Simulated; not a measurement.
**GaH4+ (triplet): the correlation ladder at distance Ga1–H4 = 2.307 Å, cc-pVDZ**

Aim: climb from Hartree-Fock through coupled cluster and multireference methods for GaH4+ (triplet) at one geometry and basis, and see what each rung misses.

The runs use an electronic-structure code, Gaussian basis; cc-pVDZ, core rule «outside noble gas», up to 14 orbitals frozen.

Plan: UHF; CCSD(T) on ROHF; CCSD(T) on UHF; BCCD(T) on ROHF; CISD as a restricted active space (open shells left free, so some higher excitations enter); CCSDT(Q) on ROHF; CCSDT(Q) on UHF; CASSCF and MRCISD+Q, 4 electrons in 4 orbitals; CASSCF and NEVPT2, 4 electrons in 4 orbitals; CASSCF and MRCISD+Q, 6 electrons in 8 orbitals; CASSCF and NEVPT2, 6 electrons in 8 orbitals; Full CI.

29 further runs of the same task are left out: 10 for a known fault of the program, 12 that didn't finish, 7 set aside as unsound or not needed. Runs told in other sessions of the task aren't counted.

## (1) The system

The geometry derives from a PBE0/def2-TZVP stationary point (not a proven minimum). One bond is set to the value named and the two fragments are kept rigid. No spin-orbit coupling is included. The filled d shell of Ga may be among the frozen orbitals whatever the setting's name suggests.

5 atoms, charge 1, spin multiplicity 3.

Atoms are counted from 1 here; the program's logs count them from 0.

Bond lengths: Ga1–H2 1.643 Å, Ga1–H3 1.643 Å, Ga1–H5 1.643 Å. Angles: H2–Ga1–H3 69.0°, H2–Ga1–H5 132.8°, H3–Ga1–H5 132.8°.

In the tables R marks a restricted open-shell determinant and U an unrestricted one; 'pair' is the active space of 4 electrons in 4 orbitals; 'valence' is the active space of 6 electrons in 8 orbitals; energies count from the table's Hartree-Fock row.

## (2) UHF

Contents of in.yaml:

```yaml
crystal:
  periodic: [false, false, false]
  atoms:
    - {symbol: Ga, position_ang: [0.003612, -0.003603, 0.007503]}
    - {symbol: H, position_ang: [0.656116, 0.660502, 1.361372]}
    - {symbol: H, position_ang: [-0.658903, -0.657697, 1.361384]}
    - {symbol: H, position_ang: [-0.914762, 0.912538, -1.900251]}
    - {symbol: H, position_ang: [0.667708, -0.666109, -1.341504]}
basis:
  gaussian: {orbitals: cc-pVDZ}
total_charge: 1
magnetization: {spin_polarized: true, initial_magnetization: 2}
hamiltonian: {xc: hf}
output: {orbitals: {seedname: orbitals}}
```

Run with:

```console
$ dft run in.yaml --threads 1 --pin off --events-out ev --progress --plain --max-ram 2393MiB
```

The log of the run:

```text
Functional definition: HF
  name "HF"
  cite "Fock, Z. Phys. 61, 126 (1930) doi:10.1007/BF01340294"
  parent pbe
  exchange = exact_x
  correlation = 0
493 factors; integrals over basis functions are off by at most 2.3e-3 eV
mean field evaluation 1: about -52382.3765 eV, gradient 7.4e0 eV
mean field evaluation 2: about -52382.3866 eV, gradient 7.4e0 eV
mean field evaluation 4: about -52383.3749 eV, gradient 1.1e0 eV
mean field evaluation 8: about -52383.4274 eV, gradient 1.5e-1 eV
mean field -52383.42887383 eV, -1925.0555043498 hartree, gradient 1.6e-5 eV, S^2 2.036656; 0 other end points of the search recorded, 0 dependent functions left out
reference -52383.42887383 eV, -1925.0555043498 hartree; 18, 16 occupied and 29, 31 virtual orbitals, 493 factors
Total energy: -52383.42887383 eV, -1925.0555043498 hartree
```

Run time: 0.39 s. Hardware: 1 thread of INTEL XEON PLATINUM 8581C at 2.30GHz, shared host.

From the report: ⟨S²⟩ of the determinant 2.037 (pure triplet: 2.00).

## (3) CCSD(T) on ROHF

in.yaml, as its differences from that of step 2:

```diff
@@ -11,4 +11,3 @@
 total_charge: 1
-magnetization: {spin_polarized: true, initial_magnetization: 2}
-hamiltonian: {xc: hf}
-output: {orbitals: {seedname: orbitals}}
+magnetization: {spin_polarized: false, initial_magnetization: 2}
+correlation: {method: ccsd_t, electrons: outside_noble_gas}
```

Same command.

The log of the run, shortened:

```text
Functional definition: HF
  name "HF"
  cite "Fock, Z. Phys. 61, 126 (1930) doi:10.1007/BF01340294"
  parent pbe
[...]
493 factors; integrals over basis functions are off by at most 2.3e-3 eV
[...]
mean field -52383.18431368 eV, -1925.0465169303 hartree, gradient 1.4e-6 eV, S^2 2.000000; 3 other end points of the search recorded, 0 dependent functions left out
[...]
determinant -52383.18431368 eV, -1925.0465169303 hartree, with singles and doubles -52385.69867140 eV, -1925.1389178722 hartree
determinant -52380.17305113 eV, -1924.9358550726 hartree, with singles and doubles -52382.80648915 eV, -1925.0326321349 hartree
14 core orbitals not correlated: weight in the atoms' cores, before any rotation towards them, 0.999 or more for the frozen orbitals, at most 0.001 for the correlated occupied ones
reference -52383.18431368 eV, -1925.0465169303 hartree; 4, 2 occupied and 29, 31 virtual orbitals, 493 factors
second order -1.73057770 eV of doubles, -0.12553496 eV of singles
cycle   1  -2.47674142 eV  change   -1.3e-1 eV  update   1.9e-2
[...]
cycle  11  -2.49245989 eV  change    2.9e-7 eV  update   3.5e-6
perturbative correction -0.04604356 eV, -0.0016920695 hartree
Total energy: -52385.72281713 eV, -1925.1398052114 hartree
```

It took 1.1 s on 1 thread of INTEL XEON PLATINUM 8581C at 2.30GHz, shared host.

From the report: correlation -2.5385 eV; T1 0.032; largest double amplitude 0.05.

## (4) CCSD(T) on UHF

in.yaml, as its differences from that of step 3:

```diff
@@ -11,3 +11,3 @@
 total_charge: 1
-magnetization: {spin_polarized: false, initial_magnetization: 2}
+magnetization: {spin_polarized: true, initial_magnetization: 2}
 correlation: {method: ccsd_t, electrons: outside_noble_gas}
```

Same command.

The log of the run, shortened:

```text
Functional definition: HF
  name "HF"
  cite "Fock, Z. Phys. 61, 126 (1930) doi:10.1007/BF01340294"
  parent pbe
[...]
493 factors; integrals over basis functions are off by at most 2.3e-3 eV
[...]
mean field -52383.42887383 eV, -1925.0555043498 hartree, gradient 6.0e-6 eV, S^2 2.036656; 1 other end points of the search recorded, 0 dependent functions left out
determinant -52383.42887383 eV, -1925.0555043498 hartree, with singles and doubles -52385.69579845 eV, -1925.1388122931 hartree
determinant -52380.37072931 eV, -1924.9431196118 hartree, with singles and doubles -52382.83492163 eV, -1925.0336770093 hartree
14 core orbitals not correlated: weight in the atoms' cores, before any rotation towards them, 0.999 or more for the frozen orbitals, at most 0.002 for the correlated occupied ones
reference -52383.42887383 eV, -1925.0555043498 hartree; 4, 2 occupied and 29, 31 virtual orbitals, 493 factors
second order -1.60581699 eV of doubles, -0.00000000 eV of singles
cycle   1  -2.23976937 eV  change   -1.2e-1 eV  update   1.9e-2
[...]
cycle  11  -2.25462414 eV  change    7.4e-8 eV  update   4.2e-6
perturbative correction -0.04159436 eV, -0.0015285646 hartree
Total energy: -52385.72509233 eV, -1925.1398888233 hartree
```

Wall time 0.99 s (1 thread of INTEL XEON PLATINUM 8581C at 2.30GHz, shared host).

From the report: ⟨S²⟩ of the determinant 2.037 (pure triplet: 2.00); correlation -2.2962 eV; T1 0.024; largest double amplitude 0.05.

## (5) BCCD(T) on ROHF

in.yaml, as its differences from that of step 4:

```diff
@@ -11,3 +11,3 @@
 total_charge: 1
-magnetization: {spin_polarized: true, initial_magnetization: 2}
-correlation: {method: ccsd_t, electrons: outside_noble_gas}
+magnetization: {spin_polarized: false, initial_magnetization: 2}
+correlation: {method: bccd_t, electrons: outside_noble_gas}
```

Same command.

The log of the run, shortened:

```text
Functional definition: HF
  name "HF"
  cite "Fock, Z. Phys. 61, 126 (1930) doi:10.1007/BF01340294"
  parent pbe
[...]
493 factors; integrals over basis functions are off by at most 2.3e-3 eV
[...]
mean field -52383.18431368 eV, -1925.0465169303 hartree, gradient 1.4e-6 eV, S^2 2.000000; 3 other end points of the search recorded, 0 dependent functions left out
[...]
determinant -52383.18431368 eV, -1925.0465169303 hartree, with singles and doubles -52385.69867140 eV, -1925.1389178722 hartree
determinant -52380.17305113 eV, -1924.9358550726 hartree, with singles and doubles -52382.80648915 eV, -1925.0326321349 hartree
14 core orbitals not correlated: weight in the atoms' cores, before any rotation towards them, 0.999 or more for the frozen orbitals, at most 0.001 for the correlated occupied ones
reference -52383.18431368 eV, -1925.0465169303 hartree; 4, 2 occupied and 29, 31 virtual orbitals, 493 factors
second order -1.73057770 eV of doubles, -0.12553496 eV of singles
cycle   1  -2.48711865 eV  change   -1.4e-1 eV  update   2.0e-2
[...]
cycle  11  -2.49384373 eV  change    2.7e-7 eV  update   4.4e-6
perturbative correction -0.04487144 eV, -0.0016489949 hartree
Total energy: -52385.72302886 eV, -1925.1398129921 hartree
```

It took 1.2 s on 1 thread of INTEL XEON PLATINUM 8581C at 2.30GHz, shared host.

From the report: correlation -2.5387 eV; largest double amplitude 0.05.

## (6) CISD as a restricted active space (open shells left free, so some higher excitations enter)

in.yaml, as its differences from that of step 5:

```diff
@@ -12,2 +12,2 @@
 magnetization: {spin_polarized: false, initial_magnetization: 2}
-correlation: {method: bccd_t, electrons: outside_noble_gas}
+correlation: {active_space: {ras: {orbitals: [2, 2, 29], electrons: 6, max_holes: 2, max_particles: 2}, fixed_orbitals: true}}
```

The command is unchanged.

The log of the run:

```text
Functional definition: HF
  name "HF"
  cite "Fock, Z. Phys. 61, 126 (1930) doi:10.1007/BF01340294"
  parent pbe
  exchange = exact_x
  correlation = 0
493 factors; integrals over basis functions are off by at most 2.3e-3 eV
mean field evaluation 1: about -52382.1842 eV, gradient 7.9e0 eV
mean field evaluation 2: about -52382.1944 eV, gradient 7.9e0 eV
mean field evaluation 4: about -52383.1648 eV, gradient 1.2e0 eV
mean field evaluation 8: about -52383.1843 eV, gradient 1.2e-4 eV
mean field evaluation 16: about -52381.1866 eV, gradient 1.1e1 eV
mean field -52383.18431368 eV, -1925.0465169303 hartree, gradient 1.4e-6 eV, S^2 2.000000; 2 other end points of the search recorded, 0 dependent functions left out
reference -52383.18431368 eV, -1925.0465169303 hartree; 18, 16 occupied and 29, 31 virtual orbitals, 493 factors
state -52385.61592243 eV, -1925.1358769035 hartree
Total energy: -52385.61592243 eV, -1925.1358769035 hartree
```

It took 0.72 s on 1 thread of INTEL XEON PLATINUM 8581C at 2.30GHz, shared host.

From the report: 17,032 determinants.

## (7) CCSDT(Q) on ROHF

in.yaml, as its differences from that of step 6:

```diff
@@ -12,2 +12,2 @@
 magnetization: {spin_polarized: false, initial_magnetization: 2}
-correlation: {active_space: {ras: {orbitals: [2, 2, 29], electrons: 6, max_holes: 2, max_particles: 2}, fixed_orbitals: true}}
+correlation: {method: ccsdt_q, electrons: outside_noble_gas}
```

Same command.

The log of the run, shortened:

```text
Functional definition: HF
  name "HF"
  cite "Fock, Z. Phys. 61, 126 (1930) doi:10.1007/BF01340294"
  parent pbe
[...]
934 factors; integrals over basis functions are off by at most 2.6e-7 eV
[...]
mean field -52383.18443936 eV, -1925.0465215488 hartree, gradient 1.9e-6 eV, S^2 2.000000; 3 other end points of the search recorded, 0 dependent functions left out
[...]
determinant -52383.18443936 eV, -1925.0465215488 hartree, with singles and doubles -52385.69881826 eV, -1925.1389232689 hartree
determinant -52380.17318802 eV, -1924.9358601031 hartree, with singles and doubles -52382.80664651 eV, -1925.0326379176 hartree
14 core orbitals not correlated: weight in the atoms' cores, before any rotation towards them, 0.999 or more for the frozen orbitals, at most 0.001 for the correlated occupied ones
reference -52383.18443936 eV, -1925.0465215488 hartree; 4, 2 occupied and 29, 31 virtual orbitals, 934 factors
second order -1.73060741 eV of doubles, -0.12553665 eV of singles
cycle   1  -2.26788057 eV  change   -4.1e-1 eV  update   6.0e-2
[...]
cycle  19  -2.55882162 eV  change    3.6e-7 eV  update   2.3e-7
perturbative correction -0.00082858 eV, -0.0000304498 hartree
Total energy: -52385.74408956 eV, -1925.1405869588 hartree
```

Wall time 6 s (1 thread of INTEL XEON PLATINUM 8581C at 2.30GHz, shared host).

From the report: correlation -2.5597 eV; T1 0.033; largest double amplitude 0.06.

## (8) CCSDT(Q) on UHF

in.yaml, as its differences from that of step 7:

```diff
@@ -11,3 +11,3 @@
 total_charge: 1
-magnetization: {spin_polarized: false, initial_magnetization: 2}
+magnetization: {spin_polarized: true, initial_magnetization: 2}
 correlation: {method: ccsdt_q, electrons: outside_noble_gas}
```

The command is unchanged.

The log of the run, shortened:

```text
Functional definition: HF
  name "HF"
  cite "Fock, Z. Phys. 61, 126 (1930) doi:10.1007/BF01340294"
  parent pbe
[...]
934 factors; integrals over basis functions are off by at most 2.6e-7 eV
[...]
mean field -52383.42900362 eV, -1925.0555091198 hartree, gradient 6.7e-6 eV, S^2 2.036657; 1 other end points of the search recorded, 0 dependent functions left out
determinant -52383.42900362 eV, -1925.0555091198 hartree, with singles and doubles -52385.69594548 eV, -1925.1388176963 hartree
determinant -52380.37086871 eV, -1924.9431247346 hartree, with singles and doubles -52382.83508254 eV, -1925.0336829224 hartree
14 core orbitals not correlated: weight in the atoms' cores, before any rotation towards them, 0.999 or more for the frozen orbitals, at most 0.002 for the correlated occupied ones
reference -52383.42900362 eV, -1925.0555091198 hartree; 4, 2 occupied and 29, 31 virtual orbitals, 934 factors
second order -1.60584408 eV of doubles, -0.00000000 eV of singles
cycle   1  -1.99735638 eV  change   -3.9e-1 eV  update   6.0e-2
[...]
cycle  19  -2.31671748 eV  change    3.2e-7 eV  update   2.2e-7
perturbative correction -0.00090464 eV, -0.0000332450 hartree
Total energy: -52385.74662574 eV, -1925.1406801616 hartree
```

Run time: 5.5 s. Hardware: 1 thread of INTEL XEON PLATINUM 8581C at 2.30GHz, shared host.

From the report: ⟨S²⟩ of the determinant 2.037 (pure triplet: 2.00); correlation -2.3176 eV; T1 0.026; largest double amplitude 0.06.

(Continued in part 2 of 2.)

Hardware for the timed runs behind this: one thread of Intel Xeon Platinum 8581C. The machines were shared with other jobs. The program was a development build.
